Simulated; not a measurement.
# BW2: what changed settings do

Aim: change settings of a sound input for BW2 at random, sound and unsound, see how each run ends, and step back from each failure until it runs.

Computed with an electronic-structure code (DFT PBE, scalar-relativistic, plane waves, PAW for the reference; the trials change it, as their inputs show, unless a step's input says otherwise).

12 further runs of the same task are left out: 1 for a known fault of the program, 4 that didn't finish, 7 set aside as unsound or not needed.

## 1. The structure to begin with

It takes space group I4/mcm (No. 140, tetragonal). Conventional cell: a = 5.568 Å, b = 5.568 Å, c = 4.744 Å, α = 90.00°, β = 90.00°, γ = 90.00°. B (site symmetry 422) has 2 B at 2.37 Å and 8 W at 2.38 Å as nearest neighbours. W (site symmetry m2m) is surrounded by 4 B at 2.38 Å and 3 W at 2.66 to 2.69 Å.

As a file:

```cif
data_structure
_symmetry_space_group_name_H-M 'P 1'
_symmetry_Int_Tables_number 1
_cell_length_a 4.5965
_cell_length_b 4.5965
_cell_length_c 4.5965
_cell_angle_alpha 105.444
_cell_angle_beta 105.444
_cell_angle_gamma 117.865
_cell_volume 73.54
loop_
_atom_site_label
_atom_site_type_symbol
_atom_site_fract_x
_atom_site_fract_y
_atom_site_fract_z
_atom_site_occupancy
B1 B 0.25000 0.25000 0.00000 1
B2 B 0.75000 0.75000 0.00000 1
W1 W 0.66920 0.16920 0.83840 1
W2 W 0.16920 0.33080 0.50000 1
W3 W 0.33080 0.83080 0.16160 1
W4 W 0.83080 0.66920 0.50000 1
```

The structure comes from the Crystallography Open Database; it is used as listed.

## 2. The reference input

Input file input.yaml:

```yaml
crystal:
  lattice:
    - [-2.784, 2.784, 2.372]
    - [2.784, -2.784, 2.372]
    - [2.784, 2.784, -2.372]
  atoms:
    - { symbol: B, position: [0.25, 0.25, 0.0] }
    - { symbol: B, position: [0.75, 0.75, 0.0] }
    - { symbol: W, position: [0.6692, 0.1692, 0.8384] }
    - { symbol: W, position: [0.1692, 0.3308, 0.5] }
    - { symbol: W, position: [0.3308, 0.8308, 0.1616] }
    - { symbol: W, position: [0.8308, 0.6692, 0.5] }
basis:
  ecutwfc: 420
kpoints:
  mp_grid: { grid: [4, 4, 4] }
hamiltonian:
  xc: pbe
scf:
  occupations: { method: gaussian, width: 0.1 }
output:
  forces: true
  stress: true
  eigenvalues: true
```

Its results, from an earlier run: -6975.4473 eV/atom at zero smearing, pressure 4.63 GPa, largest force 0.281 eV/Å, no gap on the mesh, in 6 SCF cycles and 2.4 s.

These settings were drawn at random to show what each does; none of the numbers is a converged property of the crystal. Energies are extrapolated to zero smearing. Many trials also carry a cap on SCF cycles, which stays when other changes are undone.

## 3. Trial 1

Input file input.yaml:

```yaml
crystal:
  lattice:
    - [-2.784, 2.784, 2.372]
    - [2.784, -2.784, 2.372]
    - [2.784, 2.784, -2.372]
  atoms:
    - { symbol: B, position: [0.2495775159, 0.2505021522, -0.0011177588] }
    - { symbol: B, position: [0.7402234294, 0.7406076445, -0.0195398571] }
    - { symbol: W, position: [0.665732927, 0.165127247, 0.8466512821] }
    - { symbol: W, position: [0.1731295391, 0.3254866574, 0.4898856869] }
    - { symbol: W, position: [0.3319537608, 0.8353764101, 0.1617941146] }
    - { symbol: W, position: [0.8289905848, 0.6540007838, 0.491035958] }
basis:
  ecutwfc: 150
kpoints:
  mp_grid: { grid: [2, 2, 2], shift: [0.48, 0.18, 0.31] }
hamiltonian:
  xc: pbe
scf:
  occupations: { method: gaussian, width: 0.1 }
output:
  forces: true
  stress: true
  eigenvalues: true
```

Launch:

```bash
$ dft run input.yaml --threads 1 --pin off --max-ram 1331MiB --backend cpu --events-out ev --progress --plain --runs-dir out
```

The program printed (excerpt; [...] marks lines left out):

```text
Warning: basis.ecutwfc = 150 eV is below the records' recommended 420 eV, and the density's cutoff is lower with it unless basis.ecutrho_ratio is high enough to keep the records' density cutoff: compare with a run at a higher cutoff
Warning: RAYON_NUM_THREADS=1 ignored (pool sized by the plan → 1); use --threads N
[...]
Pseudopotentials: kind: paw
Pseudopotential: B, paw, valence charge 3, recommended cutoff 420 eV (normal), B.paw
Pseudopotential: W, paw, valence charge 14, recommended cutoff 420 eV (normal), W.paw
Functional definition: PBE
[...]
Crystal: 6 atoms, lattice volume = 73.538 Å³
Basis set: ecut = 150 eV, 313 PW (Γ), exchange–correlation on 40×40×40 points (8 copies of the dense FFT grid, shifted against one another)
Bands: 38, of which v1, the nominal top of the filled ones, is band 31 counted from 1 (30 counted from 0)
Symmetry: 1 space group operations
Space group: P1 (ITA 1), of the structure as read, at distance tolerance 4.2e-5 Å
k-points: 8
[...]
SCF iter   1: F=—  HF=-41781.438653 eV  |F-HF|=—  |Δ(HF+E_count)|=         —  Δρ=1.91e-1  dr2=1.55e1  ethr=1.77e-3  ⟨swp⟩=4.0  Hψ=1140  notcnv=0
[...]
SCF iter   7: F=-41772.930028 eV  HF=-41772.930028 eV  |F-HF|=3.27e-9  |Δ(HF+E_count)|=   2.61e-8  Δρ=2.11e-6  dr2=4.96e-9  ethr=1.61e-10  ⟨swp⟩=8.4  Hψ=1006  notcnv=0
[...]
SCF converged after 7 iterations
Free energy (F): -41772.930028 eV
[...]
E sigma→0 (E₀):  -41772.920898 eV
Entropy (-TS):   -0.018259 eV (-3.043 meV/atom)
Fermi energy:    22.301429 eV
[...]
--- Forces (eV/Å), atoms counted from 1 ---
  atom   1  B     -0.20870250    -0.72349172     0.14039915
  atom   2  B      0.40777076     1.32520762    -0.25768338
  atom   3  W      0.05462925    -0.81308818     1.07633558
  atom   4  W     -0.10707141    -0.03151235    -1.34087810
  atom   5  W     -0.35426340     0.56815739    -0.75777699
  atom   6  W      0.20764045    -0.32526534     1.13960667
[...]
--- Stress (GPa, compression-positive) ---
      -34.394935      -4.119126      -4.949078
       -4.119125     -30.976613       1.642472
       -4.949078       1.642472     -27.409778
  P = ⅓ Tr σ = -30.9271 GPa (-309.271 kbar)
--- Band table (eV; the first three rows and the last of 8) ---
[...]
```

Wall time 1.2 s (1 thread of an Arm CPU, shared host); peak memory 0.25 GiB.

The run converges in 7 SCF iterations on 8 irreducible k-points: energy 13.29 eV per atom above the reference, pressure -30.93 GPa, largest force 1.410 eV/Å, no gap on the mesh. It warns that the cutoff lies under the recommended one.

## 4. Trial 2

Input file input.yaml:

```yaml
crystal:
  lattice:
    - [-2.784, 2.784, 2.372]
    - [2.784, -2.784, 2.372]
    - [2.784, 2.784, -2.372]
  atoms:
    - { symbol: B, position: [0.25, 0.25, 0.0] }
    - { symbol: B, position: [0.75, 0.75, 0.0] }
    - { symbol: W, position: [0.6692, 0.1692, 0.8384], spin: 0.1 }
    - { symbol: W, position: [0.1692, 0.3308, 0.5], spin: 0.1 }
    - { symbol: W, position: [0.3308, 0.8308, 0.1616], spin: 0.1 }
    - { symbol: W, position: [0.8308, 0.6692, 0.5], spin: 0.1 }
basis:
  ecutwfc: "29 Ry"
  ecutrho_ratio: 10
kpoints:
  mp_grid: { grid: [2, 1, 3] }
hamiltonian:
  xc: rpbe
scf:
  occupations: { method: tetrahedron }
  lower_state_search: "off"
  mixing: { preconditioner: ldos, q_tf: 0.7 }
  initial_density: { chi_scale: 0, normalization: atom }
  max_iter: 58
output:
  forces: true
  stress: true
  eigenvalues: true
  populations: true
magnetization:
  spin_polarized: true
```

Launch:

```bash
$ dft run input.yaml --threads 1 --pin off --max-ram 1331MiB --backend cpu --events-out ev --progress --plain --runs-dir out
```

The program printed:

```text
Error: 2 input errors — fix all and re-run
  1. inconsistent input (scf.mixing.q_tf, scf.mixing.preconditioner): is only consumed by preconditioner: auto | kerker | kerker_dos | resta | local_kerker
```

Wall time 0.01 s (1 thread, shared host); peak memory 0.05 GiB.

The program refuses the input.

## 5. Trial 2, with the mixing set back

Edit input.yaml of step 4 so:

```diff
@@ -22,4 +22,2 @@
   lower_state_search: "off"
-  mixing: { preconditioner: ldos, q_tf: 0.7 }
-  initial_density: { chi_scale: 0, normalization: atom }
   max_iter: 58
```

Launch:

```bash
$ dft run input.yaml --threads 1 --pin off --max-ram 1331MiB --backend cpu --events-out ev --progress --plain --runs-dir out
```

The program printed (excerpt; [...] marks lines left out):

```text
Warning: output.forces, output.stress, relax.cell or npt_langevin: where a Kohn–Sham band that disperses or a degenerate level is filled in part under the method tetrahedron, the forces or the stress that this run publishes need not agree with its energy (scf.occupations.method in the [...]
Warning: basis.ecutwfc = 394.565100566826 eV is below the records' recommended 420 eV, and the density's cutoff is lower with it unless basis.ecutrho_ratio is high enough to keep the records' density cutoff: compare with a run at a higher cutoff
Warning: crystal.symmetry: narrowed to the stabiliser of the k-point mesh — unitary ops 16 → 2; excluded 14 operations that carry a point of the 2×1×3 mesh (shift [0, 0, 0]) off the mesh (the run samples exactly the mesh kpoints.mp_grid names, as under crystal.symmetry.detect: false, and [...]
Warning: RAYON_NUM_THREADS=1 ignored (pool sized by the plan → 1); use --threads N
band count auto-derived: 40 (N_el = 62.0; filled up to band 31; 38 by the electrons, moments and atoms)
[...]
Pseudopotentials: kind: paw
Pseudopotential: B, paw, valence charge 3, recommended cutoff 420 eV (normal), B.paw
Pseudopotential: W, paw, valence charge 14, recommended cutoff 420 eV (normal), W.paw
Functional definition: RPBE
[...]
Crystal: 6 atoms, lattice volume = 73.538 Å³
[...]
WARN: the starting moments were not kept: the SCF closed with an absolute magnetisation of 1.7e-5 μB, where they sum to 0.4 μB in size (4 sites). That is at most 0.1 of that sum. Measured as dr2_m measures the in/out step, that magnetisation stands 2.9e-11 eV from none, at or under the [...]
SCF converged after 17 iterations
Magnetization: -0.0000 μB (31.0000 up, 31.0000 down)
Absolute magnetization: 0.0000 μB (∫|ρ↑−ρ↓|, with the PAW one-centre terms)
Spin contamination: 0.0000 ħ² per cell (⟨S²⟩ above its minimum at these occupations)
Per-site moments (μB) at R_I (Å): [(3.0018984806327555e-7, 0.97845), (3.0018984806738816e-7, 0.97845), (-2.8250067640102733e-6, 0.9836835478800828), (1.3982203184109529e-6, 0.9836835478800828), (-2.8250067639776295e-6, 0.9836835478800826), (1.3982203184134097e-6, 0.9836835478800828)]
Free energy (F): -41905.353859 eV
[...]
E sigma→0 (E₀):  -41905.353859 eV
Entropy (-TS):   -0.041623 eV (-6.937 meV/atom)
Fermi energy:    21.848041 eV
[...]
--- Forces (eV/Å), atoms counted from 1 ---
  atom   1  B     -0.87097110    -0.78537879     0.06862219
  atom   2  B      0.87097110     0.78537879    -0.06862219
  atom   3  W     -0.17854076     0.44686857     0.40207045
  atom   4  W     -1.19002767     0.66440266     2.28148547
  atom   5  W      0.17854076    -0.44686857    -0.40207045
  atom   6  W      1.19002767    -0.66440266    -2.28148547
[...]
--- Stress (GPa, compression-positive) ---
        1.395942       7.088864      -6.969288
        7.088864       2.043665       6.497946
       -6.969288       6.497946      20.998502
  P = ⅓ Tr σ = 8.1460 GPa (81.460 kbar)
--- Band table (eV; the first three rows and the last of 8) ---
[...]
--- Löwdin populations: 6 sites ---
  site symbol       q [e]    m [muB]
     0      B      3.6807     0.0000
     1      B      3.6807     0.0000
     2      W     13.5328    -0.0000
     3      W     13.6080     0.0000
     4      W     13.5328    -0.0000
     5      W     13.6080     0.0000
  spilling = 0.005757 (of n_electrons = 62.000000)
```

It took 7.7 s on 1 thread of an Arm CPU, shared host; peak memory 0.41 GiB.

The run converges in 17 SCF iterations on 4 irreducible k-points: pressure 8.15 GPa, largest force 2.658 eV/Å, no gap on the mesh, cell moment 0.00 μB. It warns that the cutoff lies under the recommended one; that the starting moments were lost; that the state wasn't tested for a lower one; that the mesh lowers the symmetry; that forces and stress under tetrahedra may miss the energy's slope. Forces of this functional on these PAW sets can be off by 10 %.

[end of part 1 of 2]
